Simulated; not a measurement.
YbB2:

```
Yb B
1.0
     3.25030    0.00000    0.00000
    -1.62515    2.81484    0.00000
     0.00000    0.00000    3.73150
Yb B
1 2
Direct
  0.00000 0.00000 0.00000
  0.66667 0.33333 0.50000
  0.33333 0.66667 0.50000
```

Alike in all runs: program unnamed; functional PBE; potentials or basis built-in PAW; cutoff 420 eV (not typed: the program's choice for these potentials); k mesh 8 × 8 × 6; occupations fermi-dirac, width 0.05 eV.

Starts and where they ended:

```csv
start,free energy over the lowest (meV/atom),net moment (μB),site or absolute moments (μB),gap
"collinear spin, ferromagnetic start of up to 1.2 μB; fixed moment 1.2",69.7,1.20,Yb +0.68; B +0.07,-
"collinear spin, ferromagnetic start of up to 0.5 μB; fixed moment 0.5",4.7,0.50,Yb +0.38; B +0.02,-
"collinear spin, program default start; fixed moment 0",0.0,0.00,-,-
"collinear spin, ferromagnetic start of up to 0.8 μB; fixed moment 0.8",21.0,0.80,Yb +0.52; B +0.04,-
"collinear spin, ferromagnetic start of up to 1.5 μB; fixed moment 1.5",135.8,1.50,Yb +0.79; B +0.10,-
"collinear spin, ferromagnetic start of up to 0.2 μB; fixed moment 0.2",0.2,0.20,Yb +0.18; B +0.01,-
"collinear spin, ferromagnetic start of up to 1 μB; fixed moment 1",40.9,1.00,Yb +0.60; B +0.06,-
"collinear spin, ferromagnetic start of up to 2 μB; fixed moment 2",307.1,2.00,Yb +0.96; B +0.14,-
```

All polarised runs hold their moment fixed, so the table maps the energy against it. A still lower state may exist.

Caveats: spin-orbit coupling is left out, which moves the levels of the heavy elements; the total moment is fixed, so each spin has its own Fermi level; without U or exact exchange the f levels are misplaced, which can close gaps and shift moments and volumes.

Time and hardware: 8 timed runs behind this (PBE single point; inputs of 3 atoms) took 0.64 to 1.5 s of wall time each (median 1.3 s), on 2 threads of AMD EPYC 9R45 (Zen 5). Launch command: `dft run input.yaml --threads 2 --pin off --max-ram 5632MiB --backend cpu --events-out ev --progress --plain --runs-dir out`. The hosts were shared, so the times are rough. The program was a development build.
